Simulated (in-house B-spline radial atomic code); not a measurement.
**Th¹⁴⁺: excited configurations**

Wanted: excitation energies of Th¹⁴⁺ as differences of total energies (ΔSCF).

Method: Dirac-Hartree-Fock, average of configuration, Fermi nucleus, basis-set limit. Code: in-house B-spline radial atomic code version 1.

### Step 1. What is computed

```
element       : thorium (Z = 90)
charge        : +14
electrons     : 76
configuration : [Xe] 4f14 5d8
Hamiltonian   : Dirac-Coulomb
nucleus       : Fermi, rms radius 5.785 fm
```

Outer shells as boxes (Hund's rule):

[Xe] 4f14 5d8
```
[Xe] core
4f [↑↓][↑↓][↑↓][↑↓][↑↓][↑↓][↑↓]
5d [↑↓][↑↓][↑↓][↑ ][↑ ]
```

The boxes draw the filling by Hund's rule, which heavy ions in jj coupling don't follow; these runs average over all states of the configuration.

Settings of the run:

```ini
Z = 90
electrons = 76.0
configuration = [Xe] 4f14 5d8
hamiltonian = dirac
method = hf
spin_polarised = False
nucleus = fermi
rms_radius = 5.7848
mass_number = 232
atomic_mass = 232.038053606
speed_of_light = 137.035999084
```

This reference run was done before. Its total energy is -26454.765431 hartree, and its levels are (the highest eight at most):

```csv
orbital,occupation,energy (eV),<r> (bohr)
4d5/2,6,-931.23,0.3734
4f5/2,6,-594.98,0.3649
4f7/2,8,-585.18,0.3702
5s1/2,2,-531.48,0.6940
5p1/2,2,-467.20,0.7199
5p3/2,4,-417.30,0.7862
5d3/2,3.2,-320.05,0.8608
5d5/2,4.8,-312.17,0.8830
```

### Step 2. [Kr] 4d9 4f14 5s2 5p6 5d8 7g1

Settings: those of step 1 with these lines changed.

```diff
@@ -2,3 +2,3 @@
 electrons = 76.0
-configuration = [Xe] 4f14 5d8
+configuration = [Kr] 4d9 4f14 5s2 5p6 5d8 7g1
 hamiltonian = dirac
```

Main fields of the result record, rounded:

```text
{
  "status": "converged",
  "iterations": 9,
  "energy [hartree]": {"total": -26422.7558203, "kinetic": 31950.0612894, "nuclear": -67076.5973145, "coulomb": 9138.11252218, "exact_exchange": -434.332317419},
  "breit [hartree]": {"gaunt": 38.70029, "retardation": -4.085056, "frequency_dependence": -0.9004556},
  "qed [hartree]": {"self_energy": 30.82164, "uehling": -7.431327, "wichmann_kroll": 0.3857283},
  "recoil [hartree]": 0.03603584,
  "total_with_corrections [hartree]": -26365.2289621,
  "orbitals [hartree, bohr; first row names the columns]": [
    ["name", "occ", "eps", "<r>"],
    ["1s1/2", 2.0, -4068.9769, 0.014104],
    ["2s1/2", 2.0, -768.99909, 0.05844],
    ["2p1/2", 2.0, -740.3735, 0.047521],
    ["2p3/2", 4.0, -614.03653, 0.057433],
    ["3s1/2", 2.0, -203.28566, 0.15186],
    ["3p1/2", 2.0, -190.33473, 0.14298],
    ["3p3/2", 4.0, -161.05778, 0.16075],
    ["3d3/2", 4.0, -140.51438, 0.13918],
    ["3d5/2", 6.0, -134.55145, 0.14448],
    ["4s1/2", 2.0, -59.951333, 0.33023],
    ["4p1/2", 2.0, -54.083114, 0.32907],
    ["4p3/2", 4.0, -46.377635, 0.36302],
    ["4d3/2", 3.6, -37.072249, 0.35921],
    ["4d5/2", 5.4, -35.630917, 0.36951],
    ["4f5/2", 6.0, -23.255757, 0.36103],
    ["4f7/2", 8.0, -22.889751, 0.36611],
    ["5s1/2", 2.0, -20.480065, 0.68588],
    ["5p1/2", 2.0, -18.087022, 0.71006],
    ["5p3/2", 4.0, -16.183468, 0.77411],
    ["5d3/2", 3.2, -12.540737, 0.8437],
    ["5d5/2", 4.8, -12.233544, 0.86506],
    ["7g7/2", 0.44444, -2.4741362, 3.8073],
    ["7g9/2", 0.55556, -2.4737968, 3.8094]
  ],
  "sum_r [bohr^k]": {"-1": 745.4193, "1": 30.82922, "2": 33.23554},
  "energy_minus_base [hartree]": 32.0096103,
  "energy_minus_base_with_corrections [hartree]": 31.9788012
}
```

It took 1.2 s on 1 thread, shared host.

energy_minus_base is the energy less that of the reference run.

Radial density 4πr²n(r) and radial functions P(r) = rR(r):

```csv
r (bohr),4πr²n,4d5/2,5d5/2,7g9/2
0.00183,43.81,0.0002,0.0001,0.0000
0.00292,72.97,0.0006,0.0003,0.0000
0.00466,108.2,0.0024,0.0011,0.0000
0.00744,134.6,0.0086,0.0040,0.0000
0.0119,133.5,0.0299,0.0138,0.0000
0.0190,121.1,0.0957,0.0442,0.0000
0.0303,149.6,0.2708,0.1248,0.0000
0.0484,170.4,0.6332,0.2897,0.0002
0.0773,138.2,1.0641,0.4756,0.0011
0.124,166.7,0.8866,0.3523,0.0063
0.197,105.1,-0.5154,-0.3250,0.0276
0.315,116.2,-1.8232,-0.6666,0.0935
0.503,48.11,-1.2408,0.4005,0.2356
0.803,29.25,-0.2443,1.2807,0.4012
1.28,4.410,-0.0077,0.6459,0.2228
2.05,0.2258,0.0003,0.0660,-0.4376
3.27,0.06138,0.0000,0.0007,0.2475
5.23,0.2123,0.0000,0.0000,0.4608
8.35,0.0003078,0.0000,0.0000,0.0176
13.3,1.365e-11,0.0000,0.0000,0.0000
```

Clear maxima of the radial density (full grid of the record): 0.0094, 0.048, 0.12, 0.32, 4.1 bohr.

### Step 3. [Xe] 4f14 5d7 7p1

Settings: those of step 2 with these lines changed.

```diff
@@ -2,3 +2,3 @@
 electrons = 76.0
-configuration = [Kr] 4d9 4f14 5s2 5p6 5d8 7g1
+configuration = [Xe] 4f14 5d7 7p1
 hamiltonian = dirac
```

From the record:

```text
{
  "status": "converged",
  "iterations": 9,
  "energy [hartree]": {"total": -26447.931968, "kinetic": 31974.9367431, "nuclear": -67188.8013673, "coulomb": 9203.6472399, "exact_exchange": -437.714583717},
  "breit [hartree]": {"gaunt": 38.73888, "retardation": -4.090354, "frequency_dependence": -0.9002418},
  "qed [hartree]": {"self_energy": 30.81785, "uehling": -7.430354, "wichmann_kroll": 0.3856786},
  "recoil [hartree]": 0.03601798,
  "total_with_corrections [hartree]": -26390.3744986,
  "orbitals [hartree, bohr; first row names the columns]": [
    ["name", "occ", "eps", "<r>"],
    ["1s1/2", 2.0, -4067.7091, 0.014104],
    ["2s1/2", 2.0, -767.75952, 0.058444],
    ["2p1/2", 2.0, -739.12367, 0.047524],
    ["2p3/2", 4.0, -612.79927, 0.057438],
    ["3s1/2", 2.0, -202.19493, 0.1519],
    ["3p1/2", 2.0, -189.23346, 0.14303],
    ["3p3/2", 4.0, -159.97715, 0.16082],
    ["3d3/2", 4.0, -139.41332, 0.1391],
    ["3d5/2", 6.0, -133.45669, 0.1444],
    ["4s1/2", 2.0, -59.133049, 0.33104],
    ["4p1/2", 2.0, -53.291924, 0.33001],
    ["4p3/2", 4.0, -45.638221, 0.36424],
    ["4d3/2", 4.0, -36.243524, 0.36258],
    ["4d5/2", 6.0, -34.814772, 0.37318],
    ["5s1/2", 2.0, -20.039178, 0.69097],
    ["5p1/2", 2.0, -17.653158, 0.71603],
    ["5p3/2", 4.0, -15.79347, 0.78108],
    ["4f5/2", 6.0, -22.462113, 0.36444],
    ["4f7/2", 8.0, -22.101359, 0.36969],
    ["5d3/2", 2.8, -12.225118, 0.85217],
    ["5d5/2", 4.2, -11.928949, 0.87356],
    ["7p1/2", 0.33333, -4.8861221, 2.2819],
    ["7p3/2", 0.66667, -4.6357552, 2.4064]
  ],
  "sum_r [bohr^k]": {"-1": 746.666, "1": 29.09668, "2": 22.38965},
  "energy_minus_base [hartree]": 6.83346253,
  "energy_minus_base_with_corrections [hartree]": 6.83326472
}
```

Wall time 0.98 s (1 thread, shared host).

### Step 4. [Kr] 4d10 4f14 5s2 5p5 5d8 9s1

Settings: those of step 3 with these lines changed.

```diff
@@ -2,3 +2,3 @@
 electrons = 76.0
-configuration = [Xe] 4f14 5d7 7p1
+configuration = [Kr] 4d10 4f14 5s2 5p5 5d8 9s1
 hamiltonian = dirac
```

From the record:

```text
{
  "status": "converged",
  "iterations": 9,
  "energy [hartree]": {"total": -26441.422295, "kinetic": 31966.0982504, "nuclear": -67149.9829703, "coulomb": 9179.29650739, "exact_exchange": -436.834082535},
  "breit [hartree]": {"gaunt": 38.71581, "retardation": -4.086976, "frequency_dependence": -0.898736},
  "qed [hartree]": {"self_energy": 30.81535, "uehling": -7.430353, "wichmann_kroll": 0.3856712},
  "recoil [hartree]": 0.03602262,
  "total_with_corrections [hartree]": -26383.8855057,
  "orbitals [hartree, bohr; first row names the columns]": [
    ["name", "occ", "eps", "<r>"],
    ["1s1/2", 2.0, -4068.1205, 0.014104],
    ["2s1/2", 2.0, -768.1112, 0.058443],
    ["2p1/2", 2.0, -739.48115, 0.047524],
    ["2p3/2", 4.0, -613.14928, 0.057438],
    ["3s1/2", 2.0, -202.52733, 0.1519],
    ["3p1/2", 2.0, -189.56255, 0.14304],
    ["3p3/2", 4.0, -160.30629, 0.16083],
    ["3d3/2", 4.0, -139.7498, 0.13909],
    ["3d5/2", 6.0, -133.7929, 0.14439],
    ["4s1/2", 2.0, -59.45198, 0.33102],
    ["4p1/2", 2.0, -53.60709, 0.33026],
    ["4p3/2", 4.0, -45.950737, 0.36461],
    ["4d3/2", 4.0, -36.570267, 0.36236],
    ["4d5/2", 6.0, -35.141188, 0.37297],
    ["4f5/2", 6.0, -22.785829, 0.36414],
    ["4f7/2", 8.0, -22.425234, 0.36939],
    ["5s1/2", 2.0, -20.237991, 0.68993],
    ["5p1/2", 1.6667, -17.939297, 0.71479],
    ["5p3/2", 3.3333, -16.080026, 0.77917],
    ["5d3/2", 3.2, -12.440447, 0.85036],
    ["5d5/2", 4.8, -12.139927, 0.8715],
    ["9s1/2", 1.0, -2.5534359, 4.4316]
  ],
  "sum_r [bohr^k]": {"-1": 746.2347, "1": 31.23842, "2": 38.13551},
  "energy_minus_base [hartree]": 13.3431356,
  "energy_minus_base_with_corrections [hartree]": 13.3222577
}
```

Run time: 0.96 s. Hardware: 1 thread, shared host.

### Step 5. Configuration [Xe] 4f14 5d7 5f1

Settings: those of step 4 with these lines changed.

```diff
@@ -2,3 +2,3 @@
 electrons = 76.0
-configuration = [Kr] 4d10 4f14 5s2 5p5 5d8 9s1
+configuration = [Xe] 4f14 5d7 5f1
 hamiltonian = dirac
```

From the record:

```text
{
  "status": "converged",
  "iterations": 9,
  "energy [hartree]": {"total": -26450.9014296, "kinetic": 31977.1952986, "nuclear": -67226.8544329, "coulomb": 9236.85204755, "exact_exchange": -438.094342838},
  "breit [hartree]": {"gaunt": 38.73246, "retardation": -4.089452, "frequency_dependence": -0.8999302},
  "qed [hartree]": {"self_energy": 30.81653, "uehling": -7.430191, "wichmann_kroll": 0.3856693},
  "recoil [hartree]": 0.03601486,
  "total_with_corrections [hartree]": -26393.3503316,
  "orbitals [hartree, bohr; first row names the columns]": [
    ["name", "occ", "eps", "<r>"],
    ["1s1/2", 2.0, -4067.2799, 0.014104],
    ["2s1/2", 2.0, -767.30938, 0.058443],
    ["2p1/2", 2.0, -738.67758, 0.047524],
    ["2p3/2", 4.0, -612.34899, 0.057437],
    ["3s1/2", 2.0, -201.72701, 0.1519],
    ["3p1/2", 2.0, -188.76638, 0.14303],
    ["3p3/2", 4.0, -159.50996, 0.16083],
    ["3d3/2", 4.0, -138.94855, 0.1391],
    ["3d5/2", 6.0, -132.99144, 0.1444],
    ["4s1/2", 2.0, -58.679796, 0.3311],
    ["4p1/2", 2.0, -52.838723, 0.33008],
    ["4p3/2", 4.0, -45.188622, 0.36433],
    ["4d3/2", 4.0, -35.795379, 0.3627],
    ["4d5/2", 6.0, -34.367521, 0.37332],
    ["5s1/2", 2.0, -19.62723, 0.69265],
    ["5p1/2", 2.0, -17.249881, 0.71831],
    ["5p3/2", 4.0, -15.405116, 0.78432],
    ["4f5/2", 6.0, -22.016587, 0.36468],
    ["4f7/2", 8.0, -21.656327, 0.36995],
    ["5d3/2", 2.8, -11.865699, 0.85799],
    ["5d5/2", 4.2, -11.574414, 0.87993],
    ["5f5/2", 0.42857, -7.7286335, 1.076],
    ["5f7/2", 0.57143, -7.6874357, 1.0859]
  ],
  "sum_r [bohr^k]": {"-1": 747.0888, "1": 27.88279, "2": 17.64143},
  "energy_minus_base [hartree]": 3.86400093,
  "energy_minus_base_with_corrections [hartree]": 3.85743172
}
```

It took 0.9 s on 1 thread, shared host.

### Step 6. [Xe] 4f14 5d7 8f1

Settings: those of step 5 with these lines changed.

```diff
@@ -2,3 +2,3 @@
 electrons = 76.0
-configuration = [Xe] 4f14 5d7 5f1
+configuration = [Xe] 4f14 5d7 8f1
 hamiltonian = dirac
```

From the record:

```text
{
  "status": "converged",
  "iterations": 9,
  "energy [hartree]": {"total": -26445.5444769, "kinetic": 31972.1953256, "nuclear": -67168.2747568, "coulomb": 9188.20078102, "exact_exchange": -437.665826749},
  "breit [hartree]": {"gaunt": 38.73477, "retardation": -4.089726, "frequency_dependence": -0.9000593},
  "qed [hartree]": {"self_energy": 30.81738, "uehling": -7.430322, "wichmann_kroll": 0.3856762},
  "recoil [hartree]": 0.03601516,
  "total_with_corrections [hartree]": -26387.9907426,
  "orbitals [hartree, bohr; first row names the columns]": [
    ["name", "occ", "eps", "<r>"],
    ["1s1/2", 2.0, -4067.9343, 0.014104],
    ["2s1/2", 2.0, -767.97514, 0.058444],
    ["2p1/2", 2.0, -739.34073, 0.047524],
    ["2p3/2", 4.0, -613.01472, 0.057438],
    ["3s1/2", 2.0, -202.40297, 0.1519],
    ["3p1/2", 2.0, -189.44163, 0.14303],
    ["3p3/2", 4.0, -160.1848, 0.16082],
    ["3d3/2", 4.0, -139.62252, 0.1391],
    ["3d5/2", 6.0, -133.66566, 0.14439],
    ["4s1/2", 2.0, -59.337661, 0.33104],
    ["4p1/2", 2.0, -53.496272, 0.33],
    ["4p3/2", 4.0, -45.842138, 0.36423],
    ["4d3/2", 4.0, -36.448538, 0.36256],
    ["4d5/2", 6.0, -35.019636, 0.37316],
    ["5s1/2", 2.0, -20.235355, 0.69085],
    ["5p1/2", 2.0, -17.848706, 0.71587],
    ["5p3/2", 4.0, -15.987426, 0.7808],
    ["4f5/2", 6.0, -22.667381, 0.36439],
    ["4f7/2", 8.0, -22.306586, 0.36964],
    ["5d3/2", 2.8, -12.41853, 0.85139],
    ["5d5/2", 4.2, -12.121793, 0.87271],
    ["8f5/2", 0.42857, -2.3354456, 4.4452],
    ["8f7/2", 0.57143, -2.3280976, 4.4604]
  ],
  "sum_r [bohr^k]": {"-1": 746.4379, "1": 31.17724, "2": 38.46285},
  "energy_minus_base [hartree]": 9.22095369,
  "energy_minus_base_with_corrections [hartree]": 9.21702074
}
```

It took 0.98 s on 1 thread, shared host.

### Step 7. All configurations in order

| net move | configuration | energy above the reference (eV) | with Breit, QED, recoil (eV) | largest <r> (bohr) |
| --- | --- | --- | --- | --- |
| 5d → 5f | [Xe] 4f14 5d7 5f1 | 105.14 | 104.97 | 1.09 |
| 5d → 7p | [Xe] 4f14 5d7 7p1 | 185.95 | 185.94 | 2.41 |
| 5d → 8f | [Xe] 4f14 5d7 8f1 | 250.91 | 250.81 | 4.46 |
| 5p → 9s | [Kr] 4d10 4f14 5s2 5p5 5d8 9s1 | 363.09 | 362.52 | 4.43 |
| 4d → 7g | [Kr] 4d9 4f14 5s2 5p6 5d8 7g1 | 871.03 | 870.19 | 3.81 |

Quantum defects of the promoted electron, δ = n − ζ/√(−2ε) with ζ = 15 and ε its orbital energy in hartree:

| promotion | δ |
| --- | --- |
| 5d → 7p | 2.118 |
| 5d → 8f | 1.053 |
| 5p → 9s | 2.362 |
| 4d → 7g | 0.257 |

**Reading.** At the bottom stands 5d → 5f (105.14 eV), at the top 4d → 7g (871.03 eV). 2 of them lie more than 2 % above the ionisation threshold that Koopmans' theorem gives (312.17 eV), where such states can decay by emitting an electron. Two partly filled shells share a symmetry and can mix in the average, which may lower the energy, for: 4d → 7g. These are averages over configurations, without correlation, not spectroscopic levels.
